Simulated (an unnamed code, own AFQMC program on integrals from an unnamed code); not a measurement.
# TiO (singlet): quantum Monte Carlo beside coupled cluster at distance Ti1–O2 = 5.500 Å, def2-SVP

Aim: compute TiO (singlet) with auxiliary-field quantum Monte Carlo on the same integrals as coupled cluster, and set the energies side by side.

The runs use the unnamed code, Gaussian basis, and an in-house AFQMC program on its integrals; all values are calculated; def2-SVP, frozen cores.

To be run: PBE0 (unrestricted); B3LYP (unrestricted); B2PLYP (unrestricted); CCSD(T) on RHF; CCSDT(Q) on RHF; Phaseless AFQMC, CISD trial on RHF; UHF; CCSD(T) on UHF; Phaseless AFQMC, CISD trial on UHF.

15 further runs of the same task are left out: 15 that didn't finish.

### Step 1. What is computed

The geometry derives from a PBE0/def2-TZVP stationary point (not a proven minimum). One bond is set to the value named and the two fragments are kept rigid.

2 atoms, charge 0, spin multiplicity 1.

Atoms are counted from 1 here; the program's logs count them from 0.

No contacts short enough for the rule that draws bonds.

### Step 2. PBE0 (unrestricted)

in.yaml reads:

```yaml
crystal:
  periodic: [false, false, false]
  atoms:
    - {symbol: Ti, position_ang: [0.000000, 0.000000, 0.000000]}
    - {symbol: O, position_ang: [0.000000, 0.000000, 5.500000]}
basis:
  gaussian: {orbitals: def2-SVP}
magnetization: {spin_polarized: true, initial_magnetization: 0}
hamiltonian: {xc: {name: PBE0}}
output: {orbitals: {seedname: orbitals}}
```

Launch:

```bash
> dft run in.yaml --threads 1 --pin off --events-out ev --progress --plain --max-ram 1382MiB
```

What it wrote (excerpt; [...] marks lines left out):

```text
Functional definition: PBE0
  name "PBE0"
  cite "Adamo & Barone, J. Chem. Phys. 110, 6158 (1999) doi:10.1063/1.478522"
  cite "Perdew, Burke & Ernzerhof, Phys. Rev. Lett. 77, 3865 (1996) doi:10.1103/PhysRevLett.77.3865"
  parent pbe
[...]
476 factors; integrals over basis functions are off by at most 2.2e-4 eV
[...]
mean field -25142.17322499 eV, -923.9578240414 hartree, gradient 7.1e-6 eV, S^2 2.005052; 29 other end points of the search recorded, 0 dependent functions left out
reference -25142.17325784 eV, -923.9578252483 hartree; 15, 15 occupied and 30, 30 virtual orbitals, 476 factors
Total energy: -25142.17325784 eV, -923.9578252483 hartree
```

Wall time 3.8 min (1 thread of Arm Neoverse V1, shared host).

From the report: ⟨S²⟩ of the determinant 2.005 (pure singlet: 0.00). The determinant is far from a pure spin state, so its energy mixes those of several spin states (harmless only where they are near-degenerate, as at dissociation).

### Step 3. B3LYP (unrestricted)

in.yaml, as its differences from that of step 2:

```diff
@@ -8,3 +8,2 @@
 magnetization: {spin_polarized: true, initial_magnetization: 0}
-hamiltonian: {xc: {name: PBE0}}
-output: {orbitals: {seedname: orbitals}}
+hamiltonian: {xc: {name: B3LYP}}
```

The command is unchanged.

What it wrote (excerpt; [...] marks lines left out):

```text
Functional definition: B3LYP
  name "B3LYP"
  cite "Stephens, Devlin, Chabalowski & Frisch, J. Phys. Chem. 98, 11623 (1994) doi:10.1021/j100096a001"
  cite "Becke, Phys. Rev. A 38, 3098 (1988) doi:10.1103/PhysRevA.38.3098"
  cite "Lee, Yang & Parr, Phys. Rev. B 37, 785 (1988) doi:10.1103/PhysRevB.37.785"
  cite "Vosko, Wilk & Nusair, Can. J. Phys. 58, 1200 (1980) doi:10.1139/p80-159"
[...]
476 factors; integrals over basis functions are off by at most 2.2e-4 eV
[...]
mean field -25150.30029911 eV, -924.2564885065 hartree, gradient 6.1e-6 eV, S^2 2.003728; 23 other end points of the search recorded, 0 dependent functions left out
reference -25150.30050958 eV, -924.2564962410 hartree; 15, 15 occupied and 30, 30 virtual orbitals, 476 factors
Total energy: -25150.30050958 eV, -924.2564962410 hartree
```

Run time: 4.1 min. Hardware: 1 thread of Arm Neoverse V1, shared host.

From the report: ⟨S²⟩ of the determinant 2.004 (pure singlet: 0.00). The determinant is far from a pure spin state, so its energy mixes those of several spin states (harmless only where they are near-degenerate, as at dissociation).

### Step 4. B2PLYP (unrestricted)

in.yaml, as its differences from that of step 3:

```diff
@@ -8,2 +8,3 @@
 magnetization: {spin_polarized: true, initial_magnetization: 0}
-hamiltonian: {xc: {name: B3LYP}}
+hamiltonian: {xc: {name: B2PLYP}}
+correlation: {electrons: outside_noble_gas}
```

The command is unchanged.

What it wrote (excerpt; [...] marks lines left out):

```text
Functional definition: B2PLYP
  name "B2PLYP"
  cite "Grimme, J. Chem. Phys. 124, 034108 (2006) doi:10.1063/1.2148954"
  cite "Becke, Phys. Rev. A 38, 3098 (1988) doi:10.1103/PhysRevA.38.3098"
  cite "Lee, Yang & Parr, Phys. Rev. B 37, 785 (1988) doi:10.1103/PhysRevB.37.785"
[...]
476 factors; integrals over basis functions are off by at most 2.2e-4 eV
[...]
mean field -25140.45854151 eV, -923.8948105856 hartree, gradient 2.5e-7 eV, S^2 2.006230; 21 other end points of the search recorded, 0 dependent functions left out
10 core orbitals not correlated: weight in the atoms' cores, before any rotation towards them, 1.000 or more for the frozen orbitals, at most 0.000 for the correlated occupied ones
reference -25140.45867270 eV, -923.8948154068 hartree; 5, 5 occupied and 30, 30 virtual orbitals, 476 factors
second order -4.25846508 eV of doubles, -0.00000000 eV of singles
Total energy: -25141.60845827 eV, -923.9370692472 hartree
```

It took 4.2 min on 1 thread of Arm Neoverse V1, shared host.

From the report: ⟨S²⟩ of the determinant 2.006 (pure singlet: 0.00). The determinant is far from a pure spin state, so its energy mixes those of several spin states (harmless only where they are near-degenerate, as at dissociation).

### Step 5. CCSD(T) on RHF

in.yaml reads:

```yaml
crystal:
  periodic: [false, false, false]
  atoms:
    - {symbol: Ti, position_ang: [0.000000, 0.000000, 0.000000]}
    - {symbol: O, position_ang: [0.000000, 0.000000, 5.500000]}
basis:
  gaussian: {orbitals: def2-SVP}
magnetization: {spin_polarized: false}
correlation: {method: ccsd_t, electrons: outside_noble_gas, hamiltonian_folder: ham}
```

The command is unchanged.

What it wrote (excerpt; [...] marks lines left out):

```text
Functional definition: HF
  name "HF"
  cite "Fock, Z. Phys. 61, 126 (1930) doi:10.1007/BF01340294"
  parent pbe
[...]
476 factors; integrals over basis functions are off by at most 2.2e-4 eV
[...]
mean field -25110.45305682 eV, -922.7921293617 hartree, gradient 7.4e-7 eV, S^2 0.000000; 30 other end points of the search recorded, 0 dependent functions left out; unrestricted orbitals would lower it
[...]
determinant -25110.45305682 eV, -922.7921293617 hartree, with singles and doubles -25116.23733957 eV, -923.0046978322 hartree
determinant -25110.45230406 eV, -922.7921016983 hartree, with singles and doubles -25116.23634174 eV, -923.0046611626 hartree
determinant -25110.45137561 eV, -922.7920675785 hartree, with singles and doubles -25116.45220747 eV, -923.0125940819 hartree
determinant -25110.45060483 eV, -922.7920392527 hartree, with singles and doubles -25116.45222068 eV, -923.0125945671 hartree
[...]
determinant -25110.41305469 eV, -922.7906593106 hartree, with singles and doubles -25116.54998241 eV, -923.0161872446 hartree
determinant -25110.41135340 eV, -922.7905967895 hartree, with singles and doubles -25116.54950452 eV, -923.0161696823 hartree
unrestricted determinant -25114.48044138 eV, -922.9401330144 hartree, S^2 2.0076
10 core orbitals not correlated: weight in the atoms' cores, before any rotation towards them, 1.000 or more for the frozen orbitals, at most 0.000 for the correlated occupied ones
reference -25110.45305682 eV, -922.7921293617 hartree; 5, 5 occupied and 30, 30 virtual orbitals, 476 factors
second order -4.23295743 eV of doubles, -0.00000000 eV of singles
cycle   1  -6.21279402 eV  change   -4.3e-7 eV  update   9.8e-6
[...]
cycle  15  -6.21279216 eV  change    1.9e-6 eV  update   6.4e-6
perturbative correction -0.38540709 eV, -0.0141634494 hartree
WARN: the results are in doubt because among natural orbitals the method converges to other amplitudes
Total energy: -25117.05125607 eV, -923.0346087116 hartree
In doubt: among natural orbitals the method converges to other amplitudes
```

It took 25 s on 1 thread of Arm Neoverse V1, shared host.

From the report: correlation -6.5982 eV; T1 0.025; largest double amplitude 0.57. The program marks this result as in doubt; its last lines say why.

This run also writes the integrals to the folder ham.

### Step 6. CCSDT(Q) on RHF

in.yaml, as its differences from that of step 5:

```diff
@@ -8,2 +8,2 @@
 magnetization: {spin_polarized: false}
-correlation: {method: ccsd_t, electrons: outside_noble_gas, hamiltonian_folder: ham}
+correlation: {method: ccsdt_q, electrons: outside_noble_gas}
```

The command is unchanged.

What it wrote:

```text
Functional definition: HF
  name "HF"
  cite "Fock, Z. Phys. 61, 126 (1930) doi:10.1007/BF01340294"
  parent pbe
  exchange = exact_x
  correlation = 0
749 factors; integrals over basis functions are off by at most 4.4e-8 eV
mean field evaluation 1: about -25063.7739 eV, gradient 7.2e1 eV
mean field evaluation 2: about -25063.7740 eV, gradient 7.2e1 eV
mean field evaluation 4: about -24455.7055 eV, gradient 2.3e2 eV
mean field evaluation 8: about -25107.2014 eV, gradient 2.6e1 eV
mean field evaluation 16: about -25110.4530 eV, gradient 7.9e-2 eV
mean field evaluation 32: about -24823.5282 eV, gradient 1.7e2 eV
mean field evaluation 64: about -25110.4132 eV, gradient 9.9e-2 eV
mean field evaluation 96: about -25110.4499 eV, gradient 7.4e-1 eV
mean field evaluation 128: about -25110.4455 eV, gradient 1.3e0 eV
mean field evaluation 160: about -25110.4505 eV, gradient 2.3e-2 eV
mean field evaluation 192: about -25110.4529 eV, gradient 6.2e-3 eV
mean field evaluation 224: about -25110.4530 eV, gradient 1.6e-2 eV
mean field evaluation 256: about -25110.4498 eV, gradient 9.0e-1 eV
mean field evaluation 288: about -25110.4528 eV, gradient 6.6e-2 eV
mean field evaluation 320: about -25110.4501 eV, gradient 2.1e-6 eV
mean field evaluation 352: about -25110.4300 eV, gradient 6.1e-1 eV
mean field evaluation 384: about -25105.4525 eV, gradient 8.8e0 eV
mean field evaluation 416: about -25110.4514 eV, gradient 5.0e-5 eV
mean field evaluation 448: about -25110.4530 eV, gradient 1.4e-3 eV
mean field evaluation 480: about -25110.4132 eV, gradient 1.1e-2 eV
mean field evaluation 512: about -25110.4498 eV, gradient 7.3e-3 eV
mean field evaluation 544: about -25105.0192 eV, gradient 7.7e0 eV
mean field evaluation 576: about -25110.4340 eV, gradient 1.2e-1 eV
mean field evaluation 608: about -25110.4514 eV, gradient 4.1e-3 eV
mean field evaluation 640: about -25110.4500 eV, gradient 1.7e-2 eV
mean field evaluation 672: about -25110.4481 eV, gradient 7.4e-1 eV
mean field evaluation 704: about -25110.4377 eV, gradient 1.1e-1 eV
mean field evaluation 736: about -25110.4449 eV, gradient 1.0e0 eV
mean field evaluation 768: about -25110.4425 eV, gradient 1.0e0 eV
mean field evaluation 800: about -25104.2120 eV, gradient 3.8e-1 eV
mean field evaluation 832: about -25103.7170 eV, gradient 1.2e1 eV
mean field evaluation 864: about -25104.1903 eV, gradient 7.3e-1 eV
mean field evaluation 896: about -25104.1201 eV, gradient 1.3e0 eV
mean field evaluation 928: about -25104.2071 eV, gradient 7.4e-2 eV
mean field evaluation 960: about -25110.4114 eV, gradient 7.5e-4 eV
mean field evaluation 992: about -25110.4172 eV, gradient 1.5e-3 eV
mean field evaluation 1024: about -25110.3126 eV, gradient 7.3e0 eV
mean field evaluation 1056: about -25105.1079 eV, gradient 9.0e0 eV
mean field evaluation 1088: about -25110.4131 eV, gradient 1.3e-3 eV
mean field evaluation 1120: about -25110.4122 eV, gradient 2.6e-1 eV
mean field evaluation 1152: about -25110.4115 eV, gradient 4.6e-1 eV
mean field evaluation 1184: about -25110.4530 eV, gradient 7.9e-3 eV
mean field evaluation 1216: about -25110.4137 eV, gradient 1.4e-3 eV
mean field evaluation 1248: about -25110.4137 eV, gradient 1.5e-3 eV
mean field evaluation 1280: about -25110.4500 eV, gradient 2.7e-2 eV
mean field evaluation 1312: about -25106.7910 eV, gradient 9.5e0 eV
mean field -25110.45306420 eV, -922.7921296331 hartree, gradient 7.8e-6 eV, S^2 0.000000; 30 other end points of the search recorded, 0 dependent functions left out; unrestricted orbitals would lower it
[... 8 lines left out ...]
determinant -25110.45306420 eV, -922.7921296331 hartree, with singles and doubles -25116.23742603 eV, -923.0047010094 hartree
determinant -25110.45231143 eV, -922.7921019692 hartree, with singles and doubles -25116.23642574 eV, -923.0046642493 hartree
determinant -25110.45139810 eV, -922.7920684049 hartree, with singles and doubles -25116.45208647 eV, -923.0125896351 hartree
determinant -25110.45062716 eV, -922.7920400734 hartree, with singles and doubles -25116.45210634 eV, -923.0125903651 hartree
determinant -25110.45021378 eV, -922.7920248820 hartree, with singles and doubles -25116.23298002 eV, -923.0045376217 hartree
determinant -25110.45012011 eV, -922.7920214397 hartree, with singles and doubles -25116.45177392 eV, -923.0125781490 hartree
determinant -25110.45002072 eV, -922.7920177873 hartree, with singles and doubles -25116.45182332 eV, -923.0125799644 hartree
determinant -25110.44980544 eV, -922.7920098758 hartree, with singles and doubles -25116.45170450 eV, -923.0125755981 hartree
determinant -25110.41719186 eV, -922.7908113487 hartree, with singles and doubles -25116.18079077 eV, -923.0026197019 hartree
determinant -25110.41373381 eV, -922.7906842679 hartree, with singles and doubles -25116.39377275 eV, -923.0104466455 hartree
determinant -25110.41321023 eV, -922.7906650266 hartree, with singles and doubles -25116.39340703 eV, -923.0104332054 hartree
determinant -25110.41306217 eV, -922.7906595854 hartree, with singles and doubles -25116.17270762 eV, -923.0023226516 hartree
determinant -25110.41137589 eV, -922.7905976157 hartree, with singles and doubles -25116.39262874 eV, -923.0104046037 hartree
determinant -25110.45306420 eV, -922.7921296331 hartree, with singles and doubles -25116.66605324 eV, -923.0204527690 hartree
determinant -25110.45231143 eV, -922.7921019692 hartree, with singles and doubles -25116.66586637 eV, -923.0204459016 hartree
determinant -25110.45139810 eV, -922.7920684049 hartree, with singles and doubles -25116.66561013 eV, -923.0204364849 hartree
determinant -25110.45062716 eV, -922.7920400734 hartree, with singles and doubles -25116.66576393 eV, -923.0204421368 hartree
determinant -25110.45021378 eV, -922.7920248820 hartree, with singles and doubles -25116.66628687 eV, -923.0204613547 hartree
determinant -25110.45012011 eV, -922.7920214397 hartree, with singles and doubles -25116.66559008 eV, -923.0204357480 hartree
determinant -25110.45002072 eV, -922.7920177873 hartree, with singles and doubles -25116.66571765 eV, -923.0204404362 hartree
determinant -25110.44980544 eV, -922.7920098758 hartree, with singles and doubles -25116.66561622 eV, -923.0204367085 hartree
determinant -25110.41719186 eV, -922.7908113487 hartree, with singles and doubles -25116.55197257 eV, -923.0162603814 hartree
determinant -25110.41373381 eV, -922.7906842679 hartree, with singles and doubles -25116.55068320 eV, -923.0162129982 hartree
determinant -25110.41321023 eV, -922.7906650266 hartree, with singles and doubles -25116.55040440 eV, -923.0162027525 hartree
determinant -25110.41306217 eV, -922.7906595854 hartree, with singles and doubles -25116.55019988 eV, -923.0161952365 hartree
determinant -25110.41137589 eV, -922.7905976157 hartree, with singles and doubles -25116.54967625 eV, -923.0161759932 hartree
unrestricted determinant -25114.48050569 eV, -922.9401353777 hartree, S^2 2.0076
10 core orbitals not correlated: weight in the atoms' cores, before any rotation towards them, 1.000 or more for the frozen orbitals, at most 0.000 for the correlated occupied ones
[... 1 line left out ...]
second order -4.23308397 eV of doubles, -0.00000000 eV of singles
[... 347 lines left out ...]
the amplitudes didn't converge, or were refused; trying again from the screening CCSD amplitudes
[... 336 lines left out ...]
Error: not converged in 300 cycles: update norm 2.232e-2, energy change -1.576e-6 eV, smallest ratio of the change in the update to the step in singles and doubles: 1.1e-2
```

Run time: 2.1 min. Hardware: 1 thread of Arm Neoverse V1, shared host.

The run did not converge; it gives no energy for the table.

(Continued in part 2 of 2.)
